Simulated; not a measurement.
# An interface of Ru on Si, part 3 of 4

This session takes Si and sets out to strain Ru to the base's plane, then build the interface, and read its line-up and energy.

DFT PBE, scalar-relativistic, plane waves, PAW.

## Step 6: Relaxing the stack

input.yaml reads:

```yaml
crystal:
  lattice:
    - [5.469762429, 0.0, 0.0]
    - [-2.7348812145, 8.2046436436, 0.0]
    - [0.0, 0.0, 17.6144974187]
  atoms:
    - { symbol: Si, position: [0.3333333333, 0.1666666667, 0.0283857091] }
    - { symbol: Si, position: [0.0, 0.5, 0.0283857091] }
    - { symbol: Si, position: [0.6666666667, 0.8333333333, 0.0283857091] }
    - { symbol: Si, position: [-0.3333333333, 0.3333333333, 0.1060172517] }
    - { symbol: Si, position: [0.3333333333, 0.6666666667, 0.1060172517] }
    - { symbol: Si, position: [0.0, 0.0, 0.1060172517] }
    - { symbol: Si, position: [-0.1666666667, 0.1666666667, 0.1836487944] }
    - { symbol: Si, position: [-0.5, 0.5, 0.1836487944] }
    - { symbol: Si, position: [0.1666666667, 0.8333333333, 0.1836487944] }
    - { symbol: Si, position: [-0.8333333333, 0.3333333333, 0.261280337] }
    - { symbol: Si, position: [-0.1666666667, 0.6666666667, 0.261280337] }
    - { symbol: Si, position: [-0.5, 0.0, 0.261280337] }
    - { symbol: Si, position: [-0.6666666667, 0.1666666667, 0.3389118796] }
    - { symbol: Si, position: [-1.0, 0.5, 0.3389118796] }
    - { symbol: Si, position: [-0.3333333333, 0.8333333333, 0.3389118796] }
    - { symbol: Si, position: [-1.3333333333, 0.3333333333, 0.4165434223] }
    - { symbol: Si, position: [-0.6666666667, 0.6666666667, 0.4165434223] }
    - { symbol: Si, position: [-1.0, 0.0, 0.4165434223] }
    - { symbol: Ru, position: [-1.0, 0.0, 0.5664199664] }
    - { symbol: Ru, position: [-0.75, 0.5, 0.5664199664] }
    - { symbol: Ru, position: [-0.5, 0.0, 0.5664199664] }
    - { symbol: Ru, position: [-1.25, 0.5, 0.5664199664] }
    - { symbol: Ru, position: [-1.1250000004, 0.25, 0.6119484757] }
    - { symbol: Ru, position: [-0.8750000004, 0.75, 0.6119484757] }
    - { symbol: Ru, position: [-0.6250000004, 0.25, 0.6119484757] }
    - { symbol: Ru, position: [-1.3750000003, 0.75, 0.6119484757] }
    - { symbol: Ru, position: [-1.2499999993, 1.0e-10, 0.7022550249] }
    - { symbol: Ru, position: [-0.9999999993, 0.5000000001, 0.7022550249] }
    - { symbol: Ru, position: [-0.7499999993, 1.0e-10, 0.7022550249] }
    - { symbol: Ru, position: [-1.4999999993, 0.5000000001, 0.7022550249] }
    - { symbol: Ru, position: [-1.3749999997, 0.2500000001, 0.7477835342] }
    - { symbol: Ru, position: [-1.1249999997, 0.7500000001, 0.7477835342] }
    - { symbol: Ru, position: [-0.8749999997, 0.2500000001, 0.7477835342] }
    - { symbol: Ru, position: [-1.6249999997, 0.7500000001, 0.7477835342] }
    - { symbol: Ru, position: [-1.4999999987, 2.0e-10, 0.8380900833] }
    - { symbol: Ru, position: [-1.2499999987, 0.5000000002, 0.8380900833] }
    - { symbol: Ru, position: [-0.9999999987, 2.0e-10, 0.8380900833] }
    - { symbol: Ru, position: [-1.7499999987, 0.5000000002, 0.8380900833] }
    - { symbol: Ru, position: [-1.624999999, 0.2500000002, 0.8836185926] }
    - { symbol: Ru, position: [-1.374999999, 0.7500000002, 0.8836185926] }
    - { symbol: Ru, position: [-1.124999999, 0.2500000002, 0.8836185926] }
    - { symbol: Ru, position: [-1.874999999, 0.7500000002, 0.8836185926] }
basis:
  ecutwfc: 420
kpoints:
  mp_grid: { grid: [7, 5, 2] }
hamiltonian:
  xc: pbe
scf:
  occupations: { method: gaussian, width: 0.1 }
output:
  forces: true
  stress: true
  eigenvalues: true
  populations: true
  write_density: true
  write_potential: true
  elf: true
  volumetric_format: npy
relax:
  adjacent_minimum: "off"
  f_tol: 0.02
  max_steps: 70
  cell: { fix: [a, b, gamma, alpha, beta], stress_tol: 0.15 }
```

The run is started by

```
> dft run input.yaml --threads 8 --pin off --max-ram 20480MiB --backend cpu --events-out ev --progress --plain --runs-dir out
```

Standard output:

```text
Warning: RAYON_NUM_THREADS=8 ignored (pool sized by the plan → 8); use --threads N
[... 2 set-up lines as earlier in the session ...]
Pseudopotential: Si, paw, valence charge 4, recommended cutoff 420 eV (normal), Si.paw
[... 6 set-up lines as earlier in the session ...]
Crystal: 42 atoms, lattice volume = 790.494 Å³
Basis set: ecut = 420 eV, 15473 PW (Γ), exchange–correlation on 80×120×240 points (8 copies of the dense FFT grid, shifted against one another)
Bands: 274, of which v1, the nominal top of the filled ones, is band 228 counted from 1 (227 counted from 0)
Symmetry: 2 space group operations
Space group: P2 (ITA 3), of the structure as read, at distance tolerance 9.2e-5 Å
k-points: 36 of 70
Non-local potential: Si, projectors of the file, l = 0: 2, l = 1: 2, l = 2: 2
[... 2 set-up lines as earlier in the session ...]
PAW one-centre angular grid: Si, 110 points (default); XC on 64 Gauss nodes
[... 4 set-up lines as earlier in the session ...]
SCF iter   1: F=—  HF=-152514.619621 eV  |F-HF|=—  |Δ(HF+E_count)|=         —  Δρ=9.71e-3  dr2=2.49e0  ethr=1.77e-3  ⟨swp⟩=5.7  Hψ=36608  notcnv=0
preconditioner: auto → LDOS  [metal: Δε(μ)=0.002 eV  Ē_g=4.801 eV  σ=0.100 eV  W_gap=0.01  n_scr=216 (ndim 8)  ℏωp=21.5 eV  f_vac=0.019  D(μ)=33.41/eV (n_scr^D=278)  β→1.0]
SCF iter   2: F=—  HF=-152514.558388 eV  |F-HF|=—  |Δ(HF+E_count)|=   6.12e-2  Δρ=3.95e-3  dr2=1.20e-1  ethr=5.47e-4  ⟨swp⟩=1.1  Hψ=11395  notcnv=0  defer=12
SCF iter   3: F=—  HF=-152514.544052 eV  |F-HF|=—  |Δ(HF+E_count)|=   1.43e-2  Δρ=2.27e-3  dr2=4.43e-2  ethr=2.64e-5  ⟨swp⟩=2.0  Hψ=16347  notcnv=0  defer=12
SCF iter   4: F=—  HF=-152514.533840 eV  |F-HF|=—  |Δ(HF+E_count)|=   1.02e-2  Δρ=8.51e-4  dr2=4.15e-3  ethr=9.71e-6  ⟨swp⟩=2.1  Hψ=13202  notcnv=0  defer=12
SCF iter   5: F=—  HF=-152514.532856 eV  |F-HF|=—  |Δ(HF+E_count)|=   9.84e-4  Δρ=1.67e-4  dr2=2.32e-4  ethr=9.09e-7  ⟨swp⟩=2.0  Hψ=17079  notcnv=0  defer=12
SCF iter   6: F=—  HF=-152514.532818 eV  |F-HF|=—  |Δ(HF+E_count)|=   3.78e-5  Δρ=4.37e-5  dr2=2.40e-5  ethr=5.10e-8  ⟨swp⟩=2.0  Hψ=13256  notcnv=0  defer=12
SCF iter   7: F=—  HF=-152514.532189 eV  |F-HF|=—  |Δ(HF+E_count)|=   6.29e-4  Δρ=1.59e-5  dr2=2.49e-6  ethr=5.27e-9  ⟨swp⟩=2.0  Hψ=14536  notcnv=0  defer=4
SCF iter   8: F=—  HF=-152514.532190 eV  |F-HF|=—  |Δ(HF+E_count)|=   1.04e-6  Δρ=5.31e-6  dr2=3.12e-7  ethr=5.46e-10  ⟨swp⟩=2.0  Hψ=13685  notcnv=0  defer=4
SCF iter   9: F=-152514.532190 eV  HF=-152514.532190 eV  |F-HF|=6.05e-9  |Δ(HF+E_count)|=   5.48e-8  Δρ=1.68e-6  dr2=2.72e-8  ethr=2.19e-11  ⟨swp⟩=15.3  Hψ=75522  notcnv=0
SCF 1 converged in 9 iterations: F = -152514.532190 eV  dr2 = 2.72e-8
relax step   1: F+E_penalty+E_count = -152514.53219044 eV  Δ(F+E_penalty+E_count) = +0.000e0 eV  max|allowed force component| = 1.560e0 eV/Å  Δτ_max = 0.0000 Å  P = -2.965 GPa  Ω = 790.494 Å³  fix = [a, b, alpha, beta, gamma]  reactions: a -3.198, b +1.847 GPa; gamma -1.160 GPa/rad  (9 SCF iters, dr2 threshold 1.00e-7 eV, accepted)
[... from here on, the SCF cycles and remarks between the steps are left out, and one step in 5 is shown ...]
relax step   2: F+E_penalty+E_count = -152518.13003963 eV  Δ(F+E_penalty+E_count) = -3.598e0 eV  max|allowed force component| = 1.783e0 eV/Å  Δτ_max = 0.1950 Å  P = +0.266 GPa  Ω = 755.303 Å³  energy of the carried Pulay correction = +9.168e-3 eV  fix = [a, b, alpha, beta, gamma]  reactions: a -1.551, b +5.020 GPa; gamma -1.849 GPa/rad  (8 SCF iters, dr2 threshold 4.20e-6 eV, accepted)
relax step   5: F+E_penalty+E_count = -152520.69498048 eV  Δ(F+E_penalty+E_count) = -6.341e-1 eV  max|allowed force component| = 5.324e-1 eV/Å  Δτ_max = 0.1984 Å  P = +2.710 GPa  Ω = 722.870 Å³  energy of the carried Pulay correction = +1.800e-2 eV  fix = [a, b, alpha, beta, gamma]  reactions: a -0.084, b +9.061 GPa; gamma -2.889 GPa/rad  (7 SCF iters, dr2 threshold 4.20e-6 eV, accepted)
relax step  10: F+E_penalty+E_count = -152523.29106013 eV  Δ(F+E_penalty+E_count) = -4.431e-1 eV  max|allowed force component| = 5.009e-1 eV/Å  Δτ_max = 0.2000 Å  P = +4.813 GPa  Ω = 687.231 Å³  energy of the carried Pulay correction = +2.815e-2 eV  fix = [a, b, alpha, beta, gamma]  reactions: a +1.629, b +13.125 GPa; gamma -5.371 GPa/rad  (7 SCF iters, dr2 threshold 4.20e-6 eV, accepted)
relax step  15: F+E_penalty+E_count = -152524.75494002 eV  Δ(F+E_penalty+E_count) = -5.250e-3 eV  max|allowed force component| = 9.759e-2 eV/Å  Δτ_max = 0.0527 Å  P = +4.799 GPa  Ω = 677.740 Å³  energy of the carried Pulay correction = +3.093e-2 eV  fix = [a, b, alpha, beta, gamma]  reactions: a +1.563, b +12.860 GPa; gamma -5.870 GPa/rad  (7 SCF iters, dr2 threshold 1.75e-6 eV, accepted)
relax step  18: F+E_penalty+E_count = -152524.73412638 eV  Δ(F+E_penalty+E_count) = +2.755e-2 eV  max|allowed force component| = 7.152e-3 eV/Å  Δτ_max = 0.0000 Å  P = +4.840 GPa  Ω = 677.451 Å³  fix = [a, b, alpha, beta, gamma]  reactions: a +1.621, b +12.900 GPa; gamma -5.898 GPa/rad  stress off target by 6.46e-4 GPa on what of the cell is left free  SCF on the basis re-selected at this cell (its energy is not comparable with the rows above)  (7 SCF iters)
[... 1 line left out ...]
SCF converged after 7 iterations
Free energy (F): -152524.734126 eV
Harris-Foulkes:  -152524.734126 eV  (|F-HF|=0.00e0)
Internal energy: -152524.586498 eV  (E = F + TS)
E sigma→0 (E₀):  -152524.660312 eV
Entropy (-TS):   -0.147628 eV (-3.515 meV/atom)
Fermi energy:    14.672774 eV
--- Per-component energies (eV) ---
  E_band       = -3962.350907
  E_kinetic    = 13100.890807
  E_local      = -181940.161751  (includes V_loc(G=0)·N_el)
  E_nonlocal   = 8707.655428
  E_hartree    = 84066.641610
  E_xc         = -5575.010918
  E_vxc        = -6594.102402  (∫ρ·V_xc dr)
  E_paw        = -92290.069297  (= ΣΔE_a)
  E_vpaw       = -5369.918380  (= ΣTr[D̂ρ^β])
  E_aug_tail   = -0.004235  (compensation charges beyond the density's cutoff)
  E_ewald      = 21405.471858
  E_smearing   = -0.147628  (= −TS)
  E_closure    = -0.000000  (closes the sum)
  Σ components = -152524.734126   (vs F -152524.734126, Δ=0.00e0)
--- Forces (eV/Å), atoms counted from 1 ---
  atom   1  Si    -0.00113475     0.00056721     0.00237187
  atom   2  Si    -0.00000000     0.00000000    -0.00568600
  atom   3  Si     0.00113475    -0.00056721     0.00237187
  atom   4  Si    -0.00179871    -0.00247617     0.00068410
  atom   5  Si     0.00179871     0.00247617     0.00068410
  atom   6  Si     0.00000000    -0.00000000     0.00588976
  atom   7  Si     0.00449553    -0.00091720    -0.00573219
  atom   8  Si    -0.00000000     0.00000000    -0.00300208
  atom   9  Si    -0.00449553     0.00091720    -0.00573219
  atom  10  Si     0.00683720    -0.00610997    -0.00337365
  atom  11  Si    -0.00683720     0.00610997    -0.00337365
  atom  12  Si    -0.00000000     0.00000000    -0.00652653
  atom  13  Si    -0.00168670     0.00117690     0.00328136
  atom  14  Si     0.00000000    -0.00000000     0.00715247
  atom  15  Si     0.00168670    -0.00117690     0.00328136
  atom  16  Si     0.00385204     0.00113673    -0.00490149
  atom  17  Si    -0.00385204    -0.00113673    -0.00490149
  atom  18  Si     0.00000000    -0.00000000     0.00044224
  atom  19  Ru    -0.00000000     0.00000000    -0.00129372
  atom  20  Ru    -0.00197950    -0.00404569     0.00683723
  atom  21  Ru    -0.00000000     0.00000000    -0.00194497
  atom  22  Ru     0.00197950     0.00404569     0.00683723
  atom  23  Ru     0.00124098    -0.00159077    -0.00505561
  atom  24  Ru    -0.00124098     0.00159077    -0.00505561
  atom  25  Ru    -0.00209294    -0.00255813     0.00057170
  atom  26  Ru     0.00209294     0.00255813     0.00057170
  atom  27  Ru    -0.00470996     0.00021561    -0.00256641
  atom  28  Ru     0.00000000    -0.00000000     0.00046443
  atom  29  Ru     0.00470996    -0.00021561    -0.00256641
  atom  30  Ru     0.00000000    -0.00000000     0.00107210
  atom  31  Ru     0.00450788    -0.00253967     0.00179562
  atom  32  Ru    -0.00223561     0.00153315    -0.00127267
  atom  33  Ru     0.00223561    -0.00153315    -0.00127267
  atom  34  Ru    -0.00450788     0.00253967     0.00179562
  atom  35  Ru     0.00000000    -0.00000000     0.00134553
  atom  36  Ru     0.00304298     0.00195345     0.00462450
  atom  37  Ru    -0.00000000     0.00000000    -0.00223575
  atom  38  Ru    -0.00304298    -0.00195345     0.00462450
  atom  39  Ru     0.00067951    -0.00239205     0.00359060
  atom  40  Ru    -0.00067951     0.00239205     0.00359060
  atom  41  Ru    -0.00295976    -0.00463903     0.00131160
  atom  42  Ru     0.00295976     0.00463903     0.00131160
  max |Σ_I F_I| component: 1.06e-5 eV/Å
--- Stress (GPa, compression-positive) ---
        1.141350       1.438226       0.000000
        1.438226      13.379257       0.000000
        0.000000       0.000000       0.000646
  P = ⅓ Tr σ = 4.8404 GPa (48.404 kbar)
--- Band table (eV; the first three rows and the last of 36) ---
[... 4 lines left out ...]
--- Relaxed structure (17 steps of the walk, 17 accepted, 1 SCFs on fresh bases) ---
  F+E_penalty+E_count = -152524.73412638 eV   max|allowed force component| = 7.152e-3 eV/Å   (the final SCF, on the basis selected at the relaxed cell)
  cell:  # Å, volume = 677.4507 Å³
    - [5.469762429, -2.9730690668512506e-113, 1.5473419508938874e-81]
    - [-2.7348812145, 8.2046436436, -6.380220852246545e-81]
    - [4.9829679357480925e-81, -1.2036666383400336e-80, 15.095569916153824]
  atoms:
    - { symbol: Si, position: [0.2439720160026571, 0.01047436452991734, -0.002218743729754237] }
    - { symbol: Si, position: [-3.3057397014894255e-86, 0.5, 0.0001862651444930948] }
    - { symbol: Si, position: [0.7560279839973431, 0.9895256354700829, -0.0022187437297542384] }
    - { symbol: Si, position: [-0.3834766284511958, 0.30963363235651736, 0.05773184645873715] }
    - { symbol: Si, position: [0.3834766284511956, 0.6903663676434826, 0.05773184645873715] }
    - { symbol: Si, position: [-7.398810476578578e-18, 2.2044700531097078e-33, 0.1265834687799452] }
    - { symbol: Si, position: [-0.17689032297578916, 0.19936909053318, 0.17346316586705068] }
    - { symbol: Si, position: [-0.5, 0.5, 0.16130917850400445] }
    - { symbol: Si, position: [0.1768903229757892, 0.80063090946682, 0.17346316586705068] }
    - { symbol: Si, position: [-0.8473082921608951, 0.37159583627467646, 0.2660799274264668] }
    - { symbol: Si, position: [-0.15269170783910468, 0.6284041637253237, 0.2660799274264668] }
    - { symbol: Si, position: [-0.5, -2.1882405348161657e-34, 0.25010425039257017] }
    - { symbol: Si, position: [-0.6689408285036231, 0.1787818063835618, 0.3272474895642433] }
    - { symbol: Si, position: [-1.0, 0.5, 0.3961648298974767] }
    - { symbol: Si, position: [-0.3310591714963772, 0.821218193616438, 0.3272474895642433] }
    - { symbol: Si, position: [-1.4302434227227956, 0.25094862692525444, 0.4576086410377436] }
    - { symbol: Si, position: [-0.5697565772772051, 0.7490513730747455, 0.4576086410377436] }
    - { symbol: Si, position: [-1.0, -8.354219878415736e-34, 0.4069065132080641] }
    - { symbol: Ru, position: [-1.0, 1.5338472683959222e-34, 0.5545204527548114] }
    - { symbol: Ru, position: [-0.7532426106173616, 0.49721139505805767, 0.5347101981923585] }
    - { symbol: Ru, position: [-0.5, -1.7569900884624427e-33, 0.5435609153084437] }
    - { symbol: Ru, position: [-1.2467573893826382, 0.5027886049419424, 0.5347101981923585] }
    - { symbol: Ru, position: [-1.1253459236665584, 0.2520847332912869, 0.5986163425013342] }
    - { symbol: Ru, position: [-0.8746540763334418, 0.7479152667087133, 0.5986163425013342] }
    - { symbol: Ru, position: [-0.6276396116568148, 0.256057463163179, 0.600662783133512] }
    - { symbol: Ru, position: [-1.3723603883431856, 0.7439425368368209, 0.600662783133512] }
    - { symbol: Ru, position: [-1.257154408353068, -0.0010653752951305545, 0.7036327433030304] }
    - { symbol: Ru, position: [-1.0, 0.5, 0.7031131230905121] }
    - { symbol: Ru, position: [-0.7428455916469319, 0.0010653752951305545, 0.7036327433030304] }
    - { symbol: Ru, position: [-1.5, 0.5, 0.704333507454454] }
    - { symbol: Ru, position: [-1.3754883752646032, 0.25178224760538204, 0.7560898811179364] }
    - { symbol: Ru, position: [-1.1198604310921176, 0.7513407091516927, 0.7550499320143206] }
    - { symbol: Ru, position: [-0.8801395689078818, 0.2486592908483074, 0.7550499320143206] }
    - { symbol: Ru, position: [-1.624511624735397, 0.7482177523946177, 0.7560898811179364] }
    - { symbol: Ru, position: [-1.5, -2.7452050330012572e-17, 0.8596567183200597] }
    - { symbol: Ru, position: [-1.2480136327930642, 0.5035314369905765, 0.8580322781034304] }
    - { symbol: Ru, position: [-1.0, -2.7452050330012572e-17, 0.8576056373644058] }
    - { symbol: Ru, position: [-1.7519863672069358, 0.4964685630094236, 0.8580322781034304] }
    - { symbol: Ru, position: [-1.6192489517605, 0.25675385681842977, 0.9166649101542241] }
    - { symbol: Ru, position: [-1.3807510482395005, 0.7432461431815703, 0.9166649101542241] }
    - { symbol: Ru, position: [-1.126824107696671, 0.24975313882647132, 0.9170186200957449] }
    - { symbol: Ru, position: [-1.8731758923033284, 0.7502468611735285, 0.9170186200957449] }
--- Löwdin populations: 42 sites ---
  site symbol       q [e]
     0     Si      3.9432
     1     Si      4.0227
     2     Si      3.9432
     3     Si      3.9761
     4     Si      3.9761
     5     Si      3.9631
     6     Si      3.9189
     7     Si      3.9208
     8     Si      3.9189
     9     Si      3.9746
    10     Si      3.9746
    11     Si      3.9426
    12     Si      3.9879
    13     Si      3.9742
    14     Si      3.9879
    15     Si      4.0136
    16     Si      4.0136
    17     Si      3.8767
    18     Ru     15.9449
    19     Ru     15.9324
    20     Ru     15.9298
    21     Ru     15.9324
    22     Ru     15.8668
    23     Ru     15.8668
    24     Ru     15.8945
    25     Ru     15.8945
    26     Ru     15.8936
    27     Ru     15.8811
    28     Ru     15.8936
    29     Ru     15.9051
    30     Ru     15.8720
    31     Ru     15.8976
    32     Ru     15.8976
    33     Ru     15.8720
    34     Ru     15.8799
    35     Ru     15.8786
    36     Ru     15.8684
    37     Ru     15.8786
    38     Ru     15.9391
    39     Ru     15.9391
    40     Ru     15.9400
    41     Ru     15.9400
  spilling = 0.006651 (of n_electrons = 456.000000)
```

Wall time 16 min (8 threads of AMD EPYC 9R45 (Zen 5), shared host); peak memory 11 GiB.

Step by step:

| step | E - E(step 1) (eV/cell) | largest force component (eV/Å) | pressure (GPa) | volume (Å³) |
| --- | --- | --- | --- | --- |
| 1 | 0.0000 | 1.5603 | -2.97 | 790.49 |
| 2 | -3.5978 | 1.7827 | 0.27 | 755.30 |
| 3 | -4.8073 | 1.4419 | 1.75 | 740.00 |
| 4 | -5.5287 | 0.8852 | 2.33 | 730.75 |
| 5 | -6.1628 | 0.5324 | 2.71 | 722.87 |
| 6 | -6.7254 | 0.4800 | 3.19 | 714.76 |
| 7 | -7.2692 | 0.7541 | 3.61 | 706.79 |
| 8 | -7.8445 | 0.9728 | 3.99 | 699.17 |
| 9 | -8.3158 | 0.7107 | 3.99 | 695.07 |
| 10 | -8.7589 | 0.5009 | 4.81 | 687.23 |
| 11 | -9.2459 | 0.6366 | 6.08 | 677.79 |
| 12 | -9.6979 | 0.7196 | 5.00 | 677.85 |
| 13 | -10.0915 | 0.4740 | 4.90 | 676.34 |
| 14 | -10.2175 | 0.1675 | 4.89 | 676.46 |
| 15 | -10.2228 | 0.0976 | 4.80 | 677.74 |
| 16 | -10.2276 | 0.0473 | 4.85 | 677.30 |
| 17 | -10.2295 | 0.0077 | 4.83 | 677.45 |
| 18 | -10.2019 | 0.0072 | 4.84 | 677.45 |

Step 1 is the start. Step 18 repeats the geometry before it on a plane-wave basis chosen anew for that cell, so its energy need not be comparable with the rows above.

|  | before | after | change |
| --- | --- | --- | --- |
| a (Å) | 5.470 | 5.470 | 0.0 % |
| b (Å) | 8.648 | 8.648 | 0.0 % |
| c (Å) | 17.614 | 15.096 | -14.3 % |
| volume (Å³/atom) | 18.82 | 16.13 | -14.3 % |
| shortest distance (Å) | 2.368 | 2.228 | -5.9 % |
| space group (0.01 Å) | P2 | P2 | same |

The run keeps the 2 symmetry operations of the start, so it could not have lowered the symmetry.

Plane-averaged electrostatic potential energy of an electron across the stack, counted from the Fermi level:

(z (Å), V (eV)): (0.00, -7.16), (0.28, -7.07), (0.56, -6.13), (0.84, -4.78), (1.12, -3.65), (1.40, -2.78), (1.68, -2.80), (2.24, -6.52), (2.52, -7.06), (2.80, -5.97), (3.08, -4.27), (3.35, -3.85), (3.63, -5.25), (3.91, -6.37), (4.19, -6.31), (4.47, -5.64), (4.75, -4.76), (5.03, -4.07), (5.31, -3.36), (5.87, -3.73), (6.15, -4.41), (6.43, -4.92), (6.71, -4.64), (6.99, -4.10), (7.27, -4.24), (7.55, -6.90), (7.83, -12.05), (8.11, -16.66), (8.39, -19.53), (8.67, -20.70), (8.95, -19.41), (9.50, -10.28), (9.78, -6.02), (10.06, -8.32), (10.34, -14.28), (10.62, -19.44), (10.90, -22.71), (11.18, -22.31), (11.46, -18.55), (11.74, -13.16), (12.02, -7.53), (12.30, -6.87), (12.58, -11.84), (13.14, -19.59), (13.42, -20.67), (13.70, -19.46), (13.98, -16.63), (14.26, -11.88), (14.54, -7.80), (14.82, -6.78)

Density in a lattice plane of the grid's cell (edges 5.47 and 15.10 Å, at 0.000 of the third edge), which holds Si and Ru.

Ten even steps from ' ' (0.05 e/Å³) to '@' (10.07 e/Å³):
```
                
==..  ..==..  ..
@@--  --@@--  --
..      ..      
    ::      ::  
  ::@@--  --@@::
    ..      ..  
--      ..      
@@--  --@@--  --
..      --      
                
                
                
                
                
                
                
                
                
                
```
Columns run along the first of these edges and rows up along the second, over one cell in 8 and 20 even steps from the bottom left corner. Atoms in the plane (fractional): Si at (0.24, 1.00), Si at (0.76, 1.00), Si at (1.00, 0.13), Si at (0.50, 0.25), Si at (0.00, 0.41), Ru at (0.00, 0.55), Ru at (0.50, 0.54), Ru at (0.74, 0.70), Ru at (0.26, 0.70), Ru at (0.50, 0.86), Ru at (0.00, 0.86).

ELF in the same plane.

Ten even steps from ' ' (0.05) to '@' (0.87):
```
==**++**--**++**
**------##------
::**--**::**--**
==::--::--::--::
::::**--::--**::
::**..**--**..**
::::==::--::==::
**--::::==::::--
..**--**::**--**
==::----##----::
%%%%--..::..--%%
++++--      --++
**%%==--::--==%%
..::++%%++%%++::
    ==++**++==  
##++--%%**%%--++
==**--::::::--**
::##**..  ..**##
%%@@@@**::**@@@@
++--****++****--
```
Columns run along the first of these edges and rows up along the second, over one cell in 8 and 20 even steps from the bottom left corner. Atoms in the plane (fractional): Si at (0.24, 1.00), Si at (0.76, 1.00), Si at (1.00, 0.13), Si at (0.50, 0.25), Si at (0.00, 0.41), Ru at (0.00, 0.55), Ru at (0.50, 0.54), Ru at (0.74, 0.70), Ru at (0.26, 0.70), Ru at (0.50, 0.86), Ru at (0.00, 0.86).

Both are smooth fields of the valence electrons: close to the nuclei they are not physical.

Maxima of ELF outside the ion cores: 0.94 on the Si–Si line, 1.1 Å from Si; 0.83 beside Si, off the lines to its neighbours, 0.9 Å from Si; 0.80 on the Si–Ru line, 0.9 Å from Si.

The plane's vectors are held, so a pressure remains.

## Step 7: Line-up and energies

| quantity | value |
| --- | --- |
| distance across the interface (one of the two) | 1.16 Å |
| slope of the mean potential in base and film | -0.020, -0.086 eV/Å |
| excess energy, both interfaces | 2.53 J/m² |

(Part 3 of 4 ends here.)
